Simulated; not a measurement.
# Ge2H6 (singlet): one geometry, many settings

What do other methods and options give for Ge2H6 (singlet) at this geometry, and how long do they take?

Computed with an electronic-structure code, Gaussian basis. Level: the settings change from run to run.

13 further runs of the same task are left out: 5 that didn't finish, 8 set aside as unsound or not needed.

## Step 1: The system

The geometry is a PBE0/def2-TZVP stationary point (not a proven minimum). No spin-orbit coupling is included. The filled d shell of Ge may be among the frozen orbitals whatever the setting's name suggests; the logs give the count.

8 atoms, charge 0, spin multiplicity 1.

Atoms are counted from 1 here; the program's logs count them from 0.

Bond lengths: Ge1–Ge2 2.422 Å, Ge1–H3 1.537 Å, Ge1–H4 1.537 Å, Ge1–H5 1.537 Å, Ge2–H6 1.537 Å, Ge2–H7 1.537 Å, Ge2–H8 1.537 Å. Angles: Ge2–Ge1–H3 110.4°, Ge2–Ge1–H4 110.4°, Ge2–Ge1–H5 110.4°, H3–Ge1–H4 108.6°, H3–Ge1–H5 108.6°, H4–Ge1–H5 108.6°, Ge1–Ge2–H6 110.4°, Ge1–Ge2–H7 110.4°, Ge1–Ge2–H8 110.4°, H6–Ge2–H7 108.6°, H6–Ge2–H8 108.6°, H7–Ge2–H8 108.6°.

## Step 2: CASCI(2,4)/STO-3G

Contents of in.yaml:

```yaml
crystal:
  periodic: [false, false, false]
  atoms:
    - {symbol: Ge, position_ang: [-1.210800, -0.004383, -0.000002]}
    - {symbol: Ge, position_ang: [1.210800, 0.004383, 0.000002]}
    - {symbol: H, position_ang: [-1.751017, 1.434975, 0.008335]}
    - {symbol: H, position_ang: [-1.743167, -0.734187, 1.244034]}
    - {symbol: H, position_ang: [-1.743215, -0.719746, -1.252377]}
    - {symbol: H, position_ang: [1.751017, -1.434975, -0.008335]}
    - {symbol: H, position_ang: [1.743215, 0.719746, 1.252377]}
    - {symbol: H, position_ang: [1.743167, 0.734187, -1.244034]}
basis:
  gaussian: {orbitals: STO-3G}
correlation: {active_space: {window: {electrons: 2, orbitals: 4}, fixed_orbitals: true}}
```

On the command line:

```bash
$ dft run in.yaml --threads 1 --pin off --events-out ev --progress --plain --max-ram 2393MiB
```

Log:

```text
Functional definition: HF
  name "HF"
  cite "Fock, Z. Phys. 61, 126 (1930) doi:10.1007/BF01340294"
  parent pbe
  exchange = exact_x
  correlation = 0
441 factors; integrals over basis functions are off by at most 3.1e-5 eV
mean field evaluation 1: about -111757.7131 eV, gradient 7.9e0 eV
mean field evaluation 2: about -111757.7123 eV, gradient 7.8e0 eV
mean field evaluation 4: about -111758.0855 eV, gradient 2.6e-1 eV
mean field evaluation 8: about -111758.0871 eV, gradient 7.3e-7 eV
mean field -111758.08713567 eV, -4107.0339498836 hartree, gradient 2.4e-6 eV, S^2 0.000000; 0 other end points of the search recorded, 0 dependent functions left out
reference -111758.08713567 eV, -4107.0339498836 hartree; 35, 35 occupied and 7, 7 virtual orbitals, 441 factors
state -111758.23516636 eV, -4107.0393899111 hartree
Total energy: -111758.23516636 eV, -4107.0393899111 hartree
```

Wall time 2.2 s (1 thread of Intel Xeon at 2.50GHz, shared host).

From the report: 6 determinants; active occupations 1.99, 0.01, 0.00, 0.00.

## Step 3: CCSD(T) on RHF/6-31G*

Edit in.yaml of step 2 so:

```diff
@@ -12,3 +12,5 @@
 basis:
-  gaussian: {orbitals: STO-3G}
-correlation: {active_space: {window: {electrons: 2, orbitals: 4}, fixed_orbitals: true}}
+  gaussian: {orbitals: "6-31G*"}
+magnetization: {spin_polarized: false}
+correlation: {method: ccsd_t, electrons: outside_noble_gas}
+output: {forces: true}
```

Same command.

Log, cut to the lines that bear on the results:

```text
Functional definition: HF
  name "HF"
  cite "Fock, Z. Phys. 61, 126 (1930) doi:10.1007/BF01340294"
  parent pbe
[...]
812 factors; integrals over basis functions are off by at most 6.6e-4 eV
[...]
mean field -113026.01498607 eV, -4153.6294389535 hartree, gradient 1.2e-6 eV, S^2 0.000000; 0 other end points of the search recorded, 0 dependent functions left out
28 core orbitals not correlated: weight in the atoms' cores, before any rotation towards them, 1.000 or more for the frozen orbitals, at most 0.000 for the correlated occupied ones
reference -113026.01498607 eV, -4153.6294389535 hartree; 7, 7 occupied and 47, 47 virtual orbitals, 812 factors
second order -4.39859841 eV of doubles, -0.00000000 eV of singles
cycle   1  -5.21030624 eV  change   -8.1e-1 eV  update   7.7e-2
[...]
cycle   8  -5.57509001 eV  change   -1.3e-5 eV  update   6.7e-6
perturbative correction -0.13615447 eV, -0.0050035846 hartree
[...]
Total energy: -113031.72623056 eV, -4153.8393233171 hartree
Atom 0 at    -1.210800    -0.004383    -0.000002 Å, force     0.026622     0.000105     0.000000 eV/Å
Atom 1 at     1.210800     0.004383     0.000002 Å, force    -0.026623    -0.000106    -0.000000 eV/Å
Atom 2 at    -1.751017     1.434975     0.008335 Å, force    -0.142486     0.334603     0.001938 eV/Å
Atom 3 at    -1.743167    -0.734187     1.244034 Å, force    -0.140664    -0.169752     0.289258 eV/Å
Atom 4 at    -1.743215    -0.719746    -1.252377 Å, force    -0.140676    -0.166394    -0.291197 eV/Å
Atom 5 at     1.751017    -1.434975    -0.008335 Å, force     0.142487    -0.334603    -0.001938 eV/Å
Atom 6 at     1.743215     0.719746     1.252377 Å, force     0.140676     0.166395     0.291197 eV/Å
Atom 7 at     1.743167     0.734187    -1.244034 Å, force     0.140665     0.169752    -0.289258 eV/Å
Dipole moment:    -0.000000     0.000000     0.000000 e Å
```

Run time: 22 s. Hardware: 1 thread of Intel Xeon at 2.50GHz, shared host.

From the report: correlation -5.7112 eV; T1 0.015; largest double amplitude 0.03.

## Step 4: MP2 on UHF/STO-3G

Edit in.yaml of step 3 so:

```diff
@@ -12,5 +12,4 @@
 basis:
-  gaussian: {orbitals: "6-31G*"}
-magnetization: {spin_polarized: false}
-correlation: {method: ccsd_t, electrons: outside_noble_gas}
-output: {forces: true}
+  gaussian: {orbitals: STO-3G}
+magnetization: {spin_polarized: true, initial_magnetization: 0}
+correlation: {method: mp2, electrons: outside_noble_gas}
```

Same command.

Log:

```text
Functional definition: HF
  name "HF"
  cite "Fock, Z. Phys. 61, 126 (1930) doi:10.1007/BF01340294"
  parent pbe
  exchange = exact_x
  correlation = 0
441 factors; integrals over basis functions are off by at most 3.1e-5 eV
mean field evaluation 1: about -111757.7131 eV, gradient 5.6e0 eV
mean field evaluation 2: about -111757.7123 eV, gradient 5.5e0 eV
mean field evaluation 4: about -111758.0857 eV, gradient 1.8e-1 eV
mean field evaluation 8: about -111758.0871 eV, gradient 5.2e-7 eV
mean field -111758.08713567 eV, -4107.0339498836 hartree, gradient 1.7e-6 eV, S^2 0.000000; 0 other end points of the search recorded, 0 dependent functions left out
28 core orbitals not correlated, not the lowest: weight in the atoms' cores, before any rotation towards them, 0.762 or more for the frozen orbitals, at most 0.228 for the correlated occupied ones
reference -111758.08713567 eV, -4107.0339498836 hartree; 7, 7 occupied and 7, 7 virtual orbitals, 441 factors
second order -1.95937200 eV of doubles, -0.00000000 eV of singles
Total energy: -111760.04650767 eV, -4107.1059554765 hartree
```

Run time: 2.5 s. Hardware: 1 thread of Intel Xeon at 2.50GHz, shared host.

From the report: ⟨S²⟩ of the determinant 0.000 (pure singlet: 0.00).

## Step 5: CCSD on RHF/cc-pVDZ

Edit in.yaml of step 4 so:

```diff
@@ -12,4 +12,6 @@
 basis:
-  gaussian: {orbitals: STO-3G}
-magnetization: {spin_polarized: true, initial_magnetization: 0}
-correlation: {method: mp2, electrons: outside_noble_gas}
+  gaussian: {orbitals: cc-pVDZ}
+magnetization: {spin_polarized: false}
+hamiltonian: {pseudopotentials: {relativity: scalar}}
+correlation: {method: ccsd, electrons: outside_noble_gas}
+scf: {lower_state_search: off}
```

Launched as before.

Log, cut to the lines that bear on the results:

```text
Functional definition: HF
  name "HF"
  cite "Fock, Z. Phys. 61, 126 (1930) doi:10.1007/BF01340294"
  parent pbe
[...]
911 factors; integrals over basis functions are off by at most 8.7e-4 eV
[...]
mean field -113971.61134018 eV, -4188.3794640188 hartree, gradient 1.9e-6 eV, S^2 0.000000; 0 other end points of the search recorded, 0 dependent functions left out
28 core orbitals not correlated: weight in the atoms' cores, before any rotation towards them, 0.999 or more for the frozen orbitals, at most 0.000 for the correlated occupied ones
reference -113971.61134018 eV, -4188.3794640188 hartree; 7, 7 occupied and 49, 49 virtual orbitals, 911 factors
second order -5.60438213 eV of doubles, -0.00000000 eV of singles
cycle   1  -6.58743567 eV  change   -9.8e-1 eV  update   7.3e-2
[...]
cycle   8  -6.94330446 eV  change   -9.0e-6 eV  update   5.7e-6
Total energy: -113978.55464464 eV, -4188.6346257514 hartree
Relativity: scalar
Checks for a lower state left out: stability, starts, cluster_reference, orbital_swaps, neighbouring_geometries, increment
```

It took 9.6 s on 1 thread of Intel Xeon at 2.50GHz, shared host.

From the report: correlation -6.9433 eV; T1 0.011; largest double amplitude 0.04.

## Step 6: BCCD(T) on RHF/6-31G

Edit in.yaml of step 5 so:

```diff
@@ -12,6 +12,5 @@
 basis:
-  gaussian: {orbitals: cc-pVDZ}
+  gaussian: {orbitals: 6-31G}
 magnetization: {spin_polarized: false}
-hamiltonian: {pseudopotentials: {relativity: scalar}}
-correlation: {method: ccsd, electrons: outside_noble_gas}
-scf: {lower_state_search: off}
+correlation: {method: bccd_t, electrons: outside_noble_gas}
+scf: {lower_state_search: light}
```

The command is unchanged.

Log, cut to the lines that bear on the results:

```text
Functional definition: HF
  name "HF"
  cite "Fock, Z. Phys. 61, 126 (1930) doi:10.1007/BF01340294"
  parent pbe
[...]
692 factors; integrals over basis functions are off by at most 4.3e-4 eV
[...]
mean field -113022.60050962 eV, -4153.5039592585 hartree, gradient 1.5e-6 eV, S^2 0.000000; 0 other end points of the search recorded, 0 dependent functions left out
28 core orbitals not correlated: weight in the atoms' cores, before any rotation towards them, 0.998 or more for the frozen orbitals, at most 0.001 for the correlated occupied ones
reference -113022.60050962 eV, -4153.5039592585 hartree; 7, 7 occupied and 35, 35 virtual orbitals, 692 factors
second order -3.07711830 eV of doubles, -0.00000000 eV of singles
cycle   1  -3.79568919 eV  change   -7.2e-1 eV  update   7.1e-2
[...]
cycle   9  -4.13653082 eV  change    1.3e-6 eV  update   1.5e-6
perturbative correction -0.06712904 eV, -0.0024669467 hartree
Total energy: -113026.80416948 eV, -4153.6584409089 hartree
```

It took 8 s on 1 thread of Intel Xeon at 2.50GHz, shared host.

From the report: correlation -4.2037 eV; largest double amplitude 0.04.

## Step 7: CCSD(T)/6-31G

Edit in.yaml of step 6 so:

```diff
@@ -13,4 +13,5 @@
   gaussian: {orbitals: 6-31G}
-magnetization: {spin_polarized: false}
-correlation: {method: bccd_t, electrons: outside_noble_gas}
-scf: {lower_state_search: light}
+magnetization: {spin_polarized: true, initial_magnetization: 0}
+hamiltonian: {xc: {name: PBE}}
+correlation: {method: ccsd_t, electrons: outside_noble_gas}
+output: {forces: true}
```

The command is unchanged.

Log, cut to the lines that bear on the results:

```text
Functional definition: PBE
  name "PBE"
  cite "Perdew, Burke & Ernzerhof, Phys. Rev. Lett. 77, 3865 (1996) doi:10.1103/PhysRevLett.77.3865"
  parent pbe
[...]
692 factors; integrals over basis functions are off by at most 4.3e-4 eV
[...]
mean field -113096.60844026 eV, -4156.2237005452 hartree, gradient 3.9e-7 eV, S^2 0.000000; 0 other end points of the search recorded, 0 dependent functions left out
28 core orbitals not correlated: weight in the atoms' cores, before any rotation towards them, 0.998 or more for the frozen orbitals, at most 0.001 for the correlated occupied ones
reference -113021.84649085 eV, -4153.4762495798 hartree; 7, 7 occupied and 35, 35 virtual orbitals, 692 factors
second order -3.27289504 eV of doubles, -0.39142719 eV of singles
cycle   1  -4.29066958 eV  change   -6.4e-1 eV  update   6.4e-2
[...]
cycle   9  -4.58596184 eV  change    2.0e-9 eV  update   1.6e-6
perturbative correction -0.07159243 eV, -0.0026309731 hartree
[...]
Total energy: -113026.50404512 eV, -4153.6474115423 hartree
Atom 0 at    -1.210800    -0.004383    -0.000002 Å, force    -0.029559    -0.000095     0.000000 eV/Å
Atom 1 at     1.210800     0.004383     0.000002 Å, force     0.029559     0.000096    -0.000001 eV/Å
Atom 2 at    -1.751017     1.434975     0.008335 Å, force    -0.172312     0.396845     0.002299 eV/Å
Atom 3 at    -1.743167    -0.734187     1.244034 Å, force    -0.170150    -0.201347     0.343075 eV/Å
Atom 4 at    -1.743215    -0.719746    -1.252377 Å, force    -0.170164    -0.197365    -0.345375 eV/Å
Atom 5 at     1.751017    -1.434975    -0.008335 Å, force     0.172312    -0.396846    -0.002299 eV/Å
Atom 6 at     1.743215     0.719746     1.252377 Å, force     0.170164     0.197365     0.345375 eV/Å
Atom 7 at     1.743167     0.734187    -1.244034 Å, force     0.170150     0.201347    -0.343074 eV/Å
Dipole moment:    -0.000000     0.000000    -0.000000 e Å
```

Run time: 33 s. Hardware: 1 thread of Intel Xeon at 2.50GHz, shared host.

From the report: ⟨S²⟩ of the determinant 0.000 (pure singlet: 0.00); correlation -4.6576 eV; T1 0.021; largest double amplitude 0.04. The orbitals are Kohn-Sham ones, so correlation energy and T1 don't compare with those on Hartree-Fock orbitals.

## Step 8: CISD/def2-mTZVP

Edit in.yaml of step 7 so:

```diff
@@ -12,6 +12,4 @@
 basis:
-  gaussian: {orbitals: 6-31G}
-magnetization: {spin_polarized: true, initial_magnetization: 0}
-hamiltonian: {xc: {name: PBE}}
-correlation: {method: ccsd_t, electrons: outside_noble_gas}
-output: {forces: true}
+  gaussian: {orbitals: def2-mTZVP}
+correlation: {active_space: {ras: {orbitals: [7, 0, 55], electrons: 14, max_holes: 2, max_particles: 2}, fixed_orbitals: true}}
+scf: {lower_state_search: light}
```

Same command.

Log:

```text
Functional definition: HF
  name "HF"
  cite "Fock, Z. Phys. 61, 126 (1930) doi:10.1007/BF01340294"
  parent pbe
  exchange = exact_x
  correlation = 0
898 factors; integrals over basis functions are off by at most 5.5e-4 eV
mean field evaluation 1: about -113040.6658 eV, gradient 1.4e1 eV
mean field evaluation 2: about -113040.6656 eV, gradient 1.4e1 eV
mean field evaluation 4: about -113041.5803 eV, gradient 2.8e0 eV
mean field evaluation 8: about -113041.5949 eV, gradient 2.7e-4 eV
mean field -113041.59491500 eV, -4154.2019907813 hartree, gradient 1.1e-6 eV, S^2 0.000000; 0 other end points of the search recorded, 0 dependent functions left out
reference -113041.59491500 eV, -4154.2019907813 hartree; 35, 35 occupied and 55, 55 virtual orbitals, 898 factors
state -113046.87464999 eV, -4154.3960174633 hartree
Total energy: -113046.87464999 eV, -4154.3960174633 hartree
```

Run time: 14 s. Hardware: 1 thread of Intel Xeon at 2.50GHz, shared host.

From the report: 53,840 determinants.

## Step 9: CASSCF(2,5)/STO-3G

Edit in.yaml of step 8 so:

```diff
@@ -12,4 +12,4 @@
 basis:
-  gaussian: {orbitals: def2-mTZVP}
-correlation: {active_space: {ras: {orbitals: [7, 0, 55], electrons: 14, max_holes: 2, max_particles: 2}, fixed_orbitals: true}}
-scf: {lower_state_search: light}
+  gaussian: {orbitals: STO-3G}
+correlation: {active_space: {window: {electrons: 2, orbitals: 5}}}
+output: {forces: true}
```

Launched as before.

Log, cut to the lines that bear on the results:

```text
Functional definition: HF
  name "HF"
  cite "Fock, Z. Phys. 61, 126 (1930) doi:10.1007/BF01340294"
  parent pbe
[...]
441 factors; integrals over basis functions are off by at most 3.1e-5 eV
[...]
mean field -111758.08713567 eV, -4107.0339498836 hartree, gradient 2.4e-6 eV, S^2 0.000000; 0 other end points of the search recorded, 0 dependent functions left out
reference -111758.08713567 eV, -4107.0339498836 hartree; 35, 35 occupied and 7, 7 virtual orbitals, 441 factors
state -111758.50855157 eV, -4107.0494366324 hartree
[...]
WARN: the results are in doubt because the forces break the atoms' symmetry
Total energy: -111758.50855157 eV, -4107.0494366324 hartree
Atom 0 at    -1.210800    -0.004383    -0.000002 Å, force    -1.145335    -0.009853     0.009769 eV/Å
Atom 1 at     1.210800     0.004383     0.000002 Å, force     0.937747    -0.292938     0.506456 eV/Å
Atom 2 at    -1.751017     1.434975     0.008335 Å, force     0.690193    -1.971593    -0.012064 eV/Å
Atom 3 at    -1.743167    -0.734187     1.244034 Å, force     0.676023     0.999589    -1.704245 eV/Å
Atom 4 at    -1.743215    -0.719746    -1.252377 Å, force     0.679502     0.980174     1.714989 eV/Å
Atom 5 at     1.751017    -1.434975    -0.008335 Å, force    -0.697461     1.971967     0.020693 eV/Å
Atom 6 at     1.743215     0.719746     1.252377 Å, force    -0.686742    -0.987918    -1.711110 eV/Å
Atom 7 at     1.743167     0.734187    -1.244034 Å, force    -0.453927    -0.689427     1.175512 eV/Å
Dipole moment:     0.005989     0.005371    -0.009143 e Å
In doubt: the forces break the atoms' symmetry
```

It took 27 s on 1 thread of Intel Xeon at 2.50GHz, shared host.

From the report: 25 determinants; active occupations 1.98, 0.02, 0.00, 0.00, 0.00. The program marks this result as in doubt; its last lines say why.

## Step 10: CCSD on RHF/cc-pVDZ

Edit in.yaml of step 9 so:

```diff
@@ -12,4 +12,5 @@
 basis:
-  gaussian: {orbitals: STO-3G}
-correlation: {active_space: {window: {electrons: 2, orbitals: 5}}}
+  gaussian: {orbitals: cc-pVDZ}
+magnetization: {spin_polarized: false}
+correlation: {method: ccsd, electrons: outside_noble_gas}
 output: {forces: true}
```

The command is unchanged.

Log, cut to the lines that bear on the results:

```text
Functional definition: HF
  name "HF"
  cite "Fock, Z. Phys. 61, 126 (1930) doi:10.1007/BF01340294"
  parent pbe
[...]
910 factors; integrals over basis functions are off by at most 8.7e-4 eV
[...]
mean field -113040.18374910 eV, -4154.1501313910 hartree, gradient 2.2e-6 eV, S^2 0.000000; 0 other end points of the search recorded, 0 dependent functions left out
28 core orbitals not correlated: weight in the atoms' cores, before any rotation towards them, 0.999 or more for the frozen orbitals, at most 0.000 for the correlated occupied ones
reference -113040.18374910 eV, -4154.1501313910 hartree; 7, 7 occupied and 49, 49 virtual orbitals, 910 factors
second order -5.58777742 eV of doubles, -0.00000000 eV of singles
cycle   1  -6.57242759 eV  change   -9.8e-1 eV  update   7.3e-2
[...]
cycle   8  -6.92731293 eV  change   -8.9e-6 eV  update   5.6e-6
[...]
Total energy: -113047.11106203 eV, -4154.4047054458 hartree
Atom 0 at    -1.210800    -0.004383    -0.000002 Å, force    -0.213519    -0.000763    -0.000000 eV/Å
Atom 1 at     1.210800     0.004383     0.000002 Å, force     0.213519     0.000763     0.000000 eV/Å
Atom 2 at    -1.751017     1.434975     0.008335 Å, force    -0.057677     0.122036     0.000707 eV/Å
Atom 3 at    -1.743167    -0.734187     1.244034 Å, force    -0.057014    -0.061946     0.105520 eV/Å
Atom 4 at    -1.743215    -0.719746    -1.252377 Å, force    -0.057018    -0.060721    -0.106228 eV/Å
Atom 5 at     1.751017    -1.434975    -0.008335 Å, force     0.057677    -0.122036    -0.000707 eV/Å
Atom 6 at     1.743215     0.719746     1.252377 Å, force     0.057018     0.060721     0.106228 eV/Å
Atom 7 at     1.743167     0.734187    -1.244034 Å, force     0.057014     0.061946    -0.105520 eV/Å
Dipole moment:     0.000000     0.000000     0.000000 e Å
```

Wall time 20 s (1 thread of Intel Xeon at 2.50GHz, shared host).

From the report: correlation -6.9273 eV; T1 0.011; largest double amplitude 0.04.

## Step 11: All runs side by side

Where basis and cores are those of an earlier RCCSDT(Q)/cc-pVDZ run (-113047.2990 eV), and the state is the same kind, the miss against it is given. † marks a result that the program doubts.

| level | correlated | functions | energy (eV) | from RCCSDT(Q) (meV) | time |
| --- | --- | --- | --- | --- | --- |
| CASCI(2,4)/STO-3G |  | 42 | -111758.2352 |  | 2.2 s |
| CCSD(T) on RHF/6-31G* | outside noble gas | 82 | -113031.7262 |  | 22 s |
| MP2 on UHF/STO-3G | outside noble gas | 42 | -111760.0465 |  | 2.5 s |
| CCSD on RHF/cc-pVDZ (relativity set) | outside noble gas | 84 | -113978.5546 |  | 9.6 s |
| BCCD(T) on RHF/6-31G | outside noble gas | 70 | -113026.8042 |  | 8 s |
| CCSD(T)/6-31G (on PBE orbitals) | outside noble gas | 70 | -113026.5040 |  | 33 s |
| CISD/def2-mTZVP | outside noble gas | 90 | -113046.8746 |  | 14 s |
| CASSCF(2,5)/STO-3G † |  | 42 | -111758.5086 |  | 27 s |
| CCSD on RHF/cc-pVDZ | outside noble gas | 84 | -113047.1111 | 188.0 | 20 s |

## Step 12: Outcome

| quantity | value |
| --- | --- |
| runs | 9 |
| quickest | CASCI(2,4)/STO-3G, 2.2 s |
| slowest | CCSD(T)/6-31G (on PBE orbitals), 33 s |

What this shows: Total energies in different bases, with other cores or another treatment of relativity can't be set against each other. CCSD(T)/6-31G (on PBE orbitals) took 15 times as long as CASCI(2,4)/STO-3G; the jobs differ in more than the method.
